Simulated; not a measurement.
# Sn3Se: single points about a listed cell

A set of self-consistent runs on Sn3Se under further strains and shifts, swapped elements, distortions that keep the symmetry, to map its energy surface near the listed cell.

Method: DFT PBE, scalar-relativistic, plane waves, PAW.

## 1. The structure to begin with

The structure is cubic, space group Fm-3m (No. 225). Conventional cell: a = 7.466 Å, b = 7.466 Å, c = 7.466 Å, α = 90.00°, β = 90.00°, γ = 90.00°. Around Sn (site symmetry -43m) lie 4 Sn at 3.23 Å and 4 Se at 3.23 Å. Around Sn (site symmetry m-3m) lie 8 Sn at 3.23 Å. Se (site symmetry m-3m) has 8 Sn at 3.23 Å as nearest neighbours.

Structure file:

```
CELL_PARAMETERS angstrom
0.00000 3.73314 3.73314
3.73314 0.00000 3.73314
3.73314 3.73314 0.00000
ATOMIC_POSITIONS crystal
Sn 0.25000 0.25000 0.25000
Sn 0.75000 0.75000 0.75000
Sn 0.50000 0.50000 0.50000
Se 0.00000 0.00000 0.00000
```

The structure comes from the Materials Project (structure only).

## 2. A distortion that keeps the symmetry

What differs from the listed cell: strain xx, yy, zz, yz, xz, xy = +0.3, +0.3, +0.3, +0.0, +0.0, +0.0 %.

The input, input.yaml:

```yaml
crystal:
  lattice:
    - [0.0, 3.7429188216, 3.7429188216]
    - [3.7429188216, 0.0, 3.7429188216]
    - [3.7429188216, 3.7429188216, 0.0]
  atoms:
    - { symbol: Sn, position: [0.25, 0.25, 0.25] }
    - { symbol: Sn, position: [0.75, 0.75, 0.75] }
    - { symbol: Sn, position: [0.5, 0.5, 0.5] }
    - { symbol: Se, position: [0.0, 0.0, 0.0] }
basis:
  ecutwfc: 420
kpoints:
  mp_grid: { grid: [10, 10, 10] }
hamiltonian:
  xc: pbe
scf:
  occupations: { method: gaussian, width: 0.1 }
output:
  forces: true
  stress: true
  eigenvalues: true
```

Launch:

```bash
$ dft run input.yaml --threads 1 --pin off --max-ram 1331MiB --backend cpu --events-out ev --progress --plain --runs-dir out
```

Log, shortened:

```text
Warning: RAYON_NUM_THREADS=1 ignored (pool sized by the plan → 1); use --threads N
[...]
Pseudopotentials: kind: paw
Pseudopotential: Sn, paw, valence charge 14, recommended cutoff 420 eV (normal), Sn.paw
Pseudopotential: Se, paw, valence charge 16, recommended cutoff 420 eV (normal), Se.paw
Functional definition: PBE
[...]
Crystal: 4 atoms, lattice volume = 104.872 Å³
Basis set: ecut = 420 eV, 2085 PW (Γ), exchange–correlation on 72×72×72 points (8 copies of the dense FFT grid, shifted against one another)
Bands: 35, of which v1, the nominal top of the filled ones, is band 29 counted from 1 (28 counted from 0)
Symmetry: 48 space group operations
Space group: Fm-3m (ITA 225), of the structure as read, at distance tolerance 4.7e-5 Å
k-points: 47 of 1000
[...]
SCF iter   1: F=—  HF=-23541.579653 eV  |F-HF|=—  |Δ(HF+E_count)|=         —  Δρ=2.88e-3  dr2=2.65e-2  ethr=1.77e-3  ⟨swp⟩=8.4  Hψ=7195  notcnv=0
[...]
SCF iter   7: F=-23541.571668 eV  HF=-23541.571668 eV  |F-HF|=8.81e-9  |Δ(HF+E_count)|=   4.00e-8  Δρ=5.89e-6  dr2=2.45e-8  ethr=1.72e-10  ⟨swp⟩=9.0  Hψ=7971  notcnv=0
[...]
SCF converged after 7 iterations
Free energy (F): -23541.571668 eV
[...]
E sigma→0 (E₀):  -23541.565299 eV
Entropy (-TS):   -0.012738 eV (-3.184 meV/atom)
Fermi energy:    10.392467 eV
[...]
--- Forces (eV/Å), atoms counted from 1 ---
  atom   1  Sn     0.00000000     0.00000000    -0.00000000
  atom   2  Sn     0.00000000     0.00000000     0.00000000
  atom   3  Sn     0.00000000    -0.00000000    -0.00000000
  atom   4  Se    -0.00000000     0.00000000    -0.00000000
[...]
--- Stress (GPa, compression-positive) ---
       -0.549383      -0.000000       0.000000
       -0.000000      -0.549383       0.000000
        0.000000       0.000000      -0.549383
  P = ⅓ Tr σ = -0.5494 GPa (-5.494 kbar)
--- Band table (eV; the first three rows and the last of 47) ---
[...]
```

Wall time 5 s (1 thread of an x86-64 CPU, shared host); peak memory 0.49 GiB.

## 3. Substitution of an element, cell strained: Sn → Ge, first probe

What differs from the listed cell: Ge takes all sites of Sn, and lengths are scaled by 0.936 as a first guess of the size; strain xx, yy, zz, yz, xz, xy = +3.9, +3.9, +3.9, +0.0, +0.0, +0.0 %.

The input, input.yaml:

```yaml
crystal:
  lattice:
    - [0.0, 3.6309361104, 3.6309361104]
    - [3.6309361104, 0.0, 3.6309361104]
    - [3.6309361104, 3.6309361104, 0.0]
  atoms:
    - { symbol: Ge, position: [0.25, 0.25, 0.25] }
    - { symbol: Ge, position: [0.75, 0.75, 0.75] }
    - { symbol: Ge, position: [0.5, 0.5, 0.5] }
    - { symbol: Se, position: [0.0, 0.0, 0.0] }
basis:
  ecutwfc: 420
kpoints:
  mp_grid: { grid: [4, 4, 4] }
hamiltonian:
  xc: pbe
scf:
  occupations: { method: gaussian, width: 0.1 }
output:
  forces: true
  stress: true
  eigenvalues: true
```

Launch:

```bash
$ dft run input.yaml --threads 1 --pin off --max-ram 1331MiB --backend cpu --events-out ev --progress --plain --runs-dir out
```

Log, shortened:

```text
Warning: RAYON_NUM_THREADS=1 ignored (pool sized by the plan → 1); use --threads N
[...]
[... 1 set-up line as earlier in the session ...]
Pseudopotential: Ge, paw, valence charge 14, recommended cutoff 420 eV (normal), Ge.paw
[... 2 set-up lines as earlier in the session ...]
[...]
Crystal: 4 atoms, lattice volume = 95.738 Å³
Basis set: ecut = 420 eV, 1893 PW (Γ), exchange–correlation on 72×72×72 points (8 copies of the dense FFT grid, shifted against one another)
Bands: 35, of which v1, the nominal top of the filled ones, is band 29 counted from 1 (28 counted from 0)
[... 1 set-up line as earlier in the session ...]
Space group: Fm-3m (ITA 225), of the structure as read, at distance tolerance 4.6e-5 Å
k-points: 8 of 64
[...]
SCF iter   1: F=—  HF=-18352.082407 eV  |F-HF|=—  |Δ(HF+E_count)|=         —  Δρ=5.98e-3  dr2=1.03e-1  ethr=1.77e-3  ⟨swp⟩=6.6  Hψ=1012  notcnv=0
[...]
SCF iter   7: F=-18352.060413 eV  HF=-18352.060413 eV  |F-HF|=3.13e-8  |Δ(HF+E_count)|=   1.07e-6  Δρ=1.13e-5  dr2=9.47e-8  ethr=1.72e-10  ⟨swp⟩=7.5  Hψ=1209  notcnv=0
[...]
SCF converged after 7 iterations
Free energy (F): -18352.060413 eV
[...]
E sigma→0 (E₀):  -18352.047055 eV
Entropy (-TS):   -0.026715 eV (-6.679 meV/atom)
Fermi energy:    8.188916 eV
[...]
--- Forces (eV/Å), atoms counted from 1 ---
  atom   1  Ge     0.00000000     0.00000000    -0.00000000
  atom   2  Ge     0.00000000    -0.00000000    -0.00000000
  atom   3  Ge     0.00000000    -0.00000000    -0.00000000
  atom   4  Se    -0.00000000     0.00000000     0.00000000
[...]
--- Stress (GPa, compression-positive) ---
       -6.662895       0.000000       0.000000
       -0.000000      -6.662895      -0.000000
        0.000000       0.000000      -6.662895
  P = ⅓ Tr σ = -6.6629 GPa (-66.629 kbar)
--- Band table (eV; the first three rows and the last of 8) ---
[...]
```

Wall time 1 s (1 thread of an x86-64 CPU, shared host); peak memory 0.4 GiB.

## 4. Substitution of an element, cell strained: Sn → Ge

input.yaml, as its differences from that of step 3:

```diff
@@ -13,3 +13,3 @@
 kpoints:
-  mp_grid: { grid: [4, 4, 4] }
+  mp_grid: { grid: [10, 10, 10] }
 hamiltonian:
@@ -22 +22,2 @@
   eigenvalues: true
+  populations: true
```

Launch:

```bash
$ dft run input.yaml --threads 1 --pin off --max-ram 1331MiB --backend cpu --events-out ev --progress --plain --runs-dir out
```

Log, shortened:

```text
Warning: RAYON_NUM_THREADS=1 ignored (pool sized by the plan → 1); use --threads N
[...]
[... 4 set-up lines as earlier in the session ...]
[...]
Crystal: 4 atoms, lattice volume = 95.738 Å³
Basis set: ecut = 420 eV, 1893 PW (Γ), exchange–correlation on 72×72×72 points (8 copies of the dense FFT grid, shifted against one another)
Bands: 35, of which v1, the nominal top of the filled ones, is band 29 counted from 1 (28 counted from 0)
[... 2 set-up lines as earlier in the session ...]
k-points: 47 of 1000
[...]
SCF iter   1: F=—  HF=-18352.280730 eV  |F-HF|=—  |Δ(HF+E_count)|=         —  Δρ=2.07e-3  dr2=1.22e-2  ethr=1.77e-3  ⟨swp⟩=6.3  Hψ=5875  notcnv=0
[...]
SCF converged after 7 iterations
Free energy (F): -18352.277285 eV
[...]
E sigma→0 (E₀):  -18352.269940 eV
Entropy (-TS):   -0.014690 eV (-3.673 meV/atom)
Fermi energy:    8.076597 eV
[...]
--- Forces (eV/Å), atoms counted from 1 ---
  atom   1  Ge     0.00000000    -0.00000000     0.00000000
  atom   2  Ge    -0.00000000    -0.00000000     0.00000000
  atom   3  Ge     0.00000000    -0.00000000     0.00000000
  atom   4  Se    -0.00000000     0.00000000     0.00000000
[...]
--- Stress (GPa, compression-positive) ---
       -7.593240      -0.000000       0.000000
       -0.000000      -7.593240      -0.000000
        0.000000      -0.000000      -7.593240
  P = ⅓ Tr σ = -7.5932 GPa (-75.932 kbar)
--- Band table (eV; the first three rows and the last of 47) ---
[...]
--- Löwdin populations: 4 sites ---
  site symbol       q [e]
     0     Ge     13.8831
     1     Ge     13.8831
     2     Ge     14.0582
     3     Se     16.0641
  spilling = 0.001922 (of n_electrons = 58.000000)
```

Run time: 5.2 s. Hardware: 1 thread of an x86-64 CPU, shared host; peak memory 0.47 GiB.

By site:

| atom | Löwdin electrons |
| --- | --- |
| Ge1 | 13.88 |
| Ge2 | 13.88 |
| Ge3 | 14.06 |
| Se4 | 16.06 |

## 5. Changing settings: occupations.method fermi_dirac, occupations.width 0.3, accuracy medium

input.yaml, as its differences from that of step 4:

```diff
@@ -17,7 +17,7 @@
 scf:
-  occupations: { method: gaussian, width: 0.1 }
+  occupations: { method: fermi_dirac, width: 0.3 }
 output:
   forces: true
+  eigenvalues: true
   stress: true
-  eigenvalues: true
-  populations: true
+accuracy: medium
```

Launch:

```bash
$ dft run input.yaml --threads 1 --pin off --max-ram 1331MiB --backend cpu --events-out ev --progress --plain --runs-dir out
```

Log, shortened:

```text
Warning: RAYON_NUM_THREADS=1 ignored (pool sized by the plan → 1); use --threads N
band count auto-derived: 38 (N_el = 58.0; filled up to band 29; 35 by the electrons, moments and atoms)
[...]
[... 4 set-up lines as earlier in the session ...]
[...]
Crystal: 4 atoms, lattice volume = 95.738 Å³
Basis set: ecut = 420 eV, 1893 PW (Γ), exchange–correlation on 72×72×72 points (8 copies of the dense FFT grid, shifted against one another)
Bands: 38, of which v1, the nominal top of the filled ones, is band 29 counted from 1 (28 counted from 0)
[... 2 set-up lines as earlier in the session ...]
k-points: 47 of 1000
[...]
SCF iter   1: F=—  HF=-18352.687742 eV  |F-HF|=—  |Δ(HF+E_count)|=         —  Δρ=2.35e-3  dr2=1.51e-2  ethr=1.77e-3  ⟨swp⟩=6.3  Hψ=6343  notcnv=0
[...]
SCF iter   7: F=-18352.683643 eV  HF=-18352.683643 eV  |F-HF|=4.35e-8  |Δ(HF+E_count)|=   6.14e-8  Δρ=5.63e-6  dr2=3.55e-8  ethr=1.72e-10  ⟨swp⟩=4.8  Hψ=6414  notcnv=0
[...]
SCF converged after 7 iterations
Free energy (F): -18352.683643 eV
[...]
E sigma→0 (E₀):  -18352.292284 eV
Entropy (-TS):   -0.782718 eV (-195.679 meV/atom)
Fermi energy:    8.091729 eV
[...]
--- Forces (eV/Å), atoms counted from 1 ---
  atom   1  Ge    -0.00000000    -0.00000000     0.00000000
  atom   2  Ge    -0.00000000    -0.00000000    -0.00000000
  atom   3  Ge     0.00000000    -0.00000000     0.00000000
  atom   4  Se     0.00000000     0.00000000     0.00000000
[...]
--- Stress (GPa, compression-positive) ---
       -6.887271      -0.000000       0.000000
       -0.000000      -6.887271       0.000000
        0.000000       0.000000      -6.887271
  P = ⅓ Tr σ = -6.8873 GPa (-68.873 kbar)
--- Band table (eV; the first three rows and the last of 47) ---
[...]
```

Run time: 4.3 s. Hardware: 1 thread of an x86-64 CPU, shared host; peak memory 0.48 GiB.

| run | ending | energy change | pressure (GPa) | gap (eV) | force (eV/Å) | cycles | time |
| --- | --- | --- | --- | --- | --- | --- | --- |
| step 4 | converged | 0 | -7.6 | 0.00 | 0.00 | 7 | 5.2 s |
| variant | converged | -5.6 meV/atom (σ→0) | -6.9 | 0.00 | 0.00 | 7 | 4.3 s |

Changing the smearing and accuracy level moves the energy by -5.6 meV/atom (σ→0 values), and the pressure goes from -7.6 to -6.9 GPa. These settings are too coarse to quote as the system's properties.

## 6. A distortion that keeps the symmetry

What differs from the listed cell: strain xx, yy, zz, yz, xz, xy = +2.3, +2.3, +2.3, +0.0, +0.0, +0.0 %.

The input, input.yaml:

```yaml
crystal:
  lattice:
    - [0.0, 3.8208294116, 3.8208294116]
    - [3.8208294116, 0.0, 3.8208294116]
    - [3.8208294116, 3.8208294116, 0.0]
  atoms:
    - { symbol: Sn, position: [0.25, 0.25, 0.25] }
    - { symbol: Sn, position: [0.75, 0.75, 0.75] }
    - { symbol: Sn, position: [0.5, 0.5, 0.5] }
    - { symbol: Se, position: [0.0, 0.0, 0.0] }
basis:
  ecutwfc: 420
kpoints:
  mp_grid: { grid: [10, 10, 10] }
hamiltonian:
  xc: pbe
scf:
  occupations: { method: gaussian, width: 0.1 }
output:
  forces: true
  stress: true
  eigenvalues: true
```

Launch:

```bash
$ dft run input.yaml --threads 1 --pin off --max-ram 1331MiB --backend cpu --events-out ev --progress --plain --runs-dir out
```

Log, shortened:

```text
Warning: RAYON_NUM_THREADS=1 ignored (pool sized by the plan → 1); use --threads N
[...]
[... 4 set-up lines as earlier in the session ...]
[...]
Crystal: 4 atoms, lattice volume = 111.559 Å³
Basis set: ecut = 420 eV, 2133 PW (Γ), exchange–correlation on 80×80×80 points (8 copies of the dense FFT grid, shifted against one another)
Bands: 35, of which v1, the nominal top of the filled ones, is band 29 counted from 1 (28 counted from 0)
[... 1 set-up line as earlier in the session ...]
Space group: Fm-3m (ITA 225), of the structure as read, at distance tolerance 4.8e-5 Å
k-points: 47 of 1000
[...]
SCF iter   1: F=—  HF=-23541.499907 eV  |F-HF|=—  |Δ(HF+E_count)|=         —  Δρ=2.72e-3  dr2=2.54e-2  ethr=1.77e-3  ⟨swp⟩=8.0  Hψ=7059  notcnv=0
[...]
SCF iter   7: F=-23541.492761 eV  HF=-23541.492761 eV  |F-HF|=1.41e-8  |Δ(HF+E_count)|=   2.28e-9  Δρ=6.17e-6  dr2=2.69e-8  ethr=1.72e-10  ⟨swp⟩=7.3  Hψ=7900  notcnv=0
[...]
SCF converged after 7 iterations
Free energy (F): -23541.492761 eV
[...]
E sigma→0 (E₀):  -23541.485389 eV
Entropy (-TS):   -0.014744 eV (-3.686 meV/atom)
Fermi energy:    9.504731 eV
[...]
--- Forces (eV/Å), atoms counted from 1 ---
  atom   1  Sn     0.00000000    -0.00000000     0.00000000
  atom   2  Sn     0.00000000    -0.00000000     0.00000000
  atom   3  Sn     0.00000000    -0.00000000     0.00000000
  atom   4  Se    -0.00000000     0.00000000     0.00000000
[...]
--- Stress (GPa, compression-positive) ---
       -3.070593      -0.000000       0.000000
       -0.000000      -3.070593       0.000000
       -0.000000       0.000000      -3.070593
  P = ⅓ Tr σ = -3.0706 GPa (-30.706 kbar)
--- Band table (eV; the first three rows and the last of 47) ---
[...]
```

Run time: 5.8 s. Hardware: 1 thread of an x86-64 CPU, shared host; peak memory 0.51 GiB.

## 7. Changed: ecutwfc 600 eV, preconditioner ldos

input.yaml, as its differences from that of step 6:

```diff
@@ -11,3 +11,3 @@
 basis:
-  ecutwfc: 420
+  ecutwfc: "600 eV"
 kpoints:
@@ -18,5 +18,6 @@
   occupations: { method: gaussian, width: 0.1 }
+  mixing: { preconditioner: ldos }
 output:
   forces: true
+  eigenvalues: true
   stress: true
-  eigenvalues: true
```

Launch:

```bash
$ dft run input.yaml --threads 1 --pin off --max-ram 1331MiB --backend cpu --events-out ev --progress --plain --runs-dir out
```

Log, shortened:

```text
Warning: RAYON_NUM_THREADS=1 ignored (pool sized by the plan → 1); use --threads N
[...]
[... 4 set-up lines as earlier in the session ...]
[...]
Crystal: 4 atoms, lattice volume = 111.559 Å³
Basis set: ecut = 600 eV, 3719 PW (Γ), exchange–correlation on 90×90×90 points (8 copies of the dense FFT grid, shifted against one another)
Bands: 35, of which v1, the nominal top of the filled ones, is band 29 counted from 1 (28 counted from 0)
[... 2 set-up lines as earlier in the session ...]
k-points: 47 of 1000
[...]
SCF iter   1: F=—  HF=-23541.502911 eV  |F-HF|=—  |Δ(HF+E_count)|=         —  Δρ=2.71e-3  dr2=2.52e-2  ethr=1.77e-3  ⟨swp⟩=8.1  Hψ=7183  notcnv=0
[...]
SCF iter   6: F=-23541.495730 eV  HF=-23541.495730 eV  |F-HF|=8.65e-8  |Δ(HF+E_count)|=   3.61e-7  Δρ=6.79e-6  dr2=9.38e-8  ethr=1.72e-10  ⟨swp⟩=7.8  Hψ=9175  notcnv=0
[...]
SCF converged after 6 iterations
Free energy (F): -23541.495730 eV
[...]
E sigma→0 (E₀):  -23541.488358 eV
Entropy (-TS):   -0.014742 eV (-3.686 meV/atom)
Fermi energy:    9.504530 eV
[...]
--- Forces (eV/Å), atoms counted from 1 ---
  atom   1  Sn    -0.00000000    -0.00000000     0.00000000
  atom   2  Sn    -0.00000000     0.00000000     0.00000000
  atom   3  Sn     0.00000000     0.00000000    -0.00000000
  atom   4  Se    -0.00000000     0.00000000     0.00000000
[...]
--- Stress (GPa, compression-positive) ---
       -3.077395      -0.000000       0.000000
       -0.000000      -3.077395      -0.000000
        0.000000      -0.000000      -3.077395
  P = ⅓ Tr σ = -3.0774 GPa (-30.774 kbar)
--- Band table (eV; the first three rows and the last of 47) ---
[...]
```

Run time: 8.7 s. Hardware: 1 thread of an x86-64 CPU, shared host; peak memory 0.61 GiB.

| run | ending | energy change | pressure (GPa) | gap (eV) | force (eV/Å) | cycles | time |
| --- | --- | --- | --- | --- | --- | --- | --- |
| step 6 | converged | 0 | -3.1 | 0.00 | 0.00 | 7 | 5.8 s |
| variant | converged | -0.7 meV/atom | -3.1 | 0.00 | 0.00 | 6 | 8.7 s |

Changing the cutoff and mixing moves the energy by -0.7 meV/atom. More plane waves (600 against 420 eV) lower the energy, so the reference carries about that much basis error. Cost: 6 SCF cycles against 7, 8.7 s against 5.8 s.

(Part 1 of 2 ends here.)
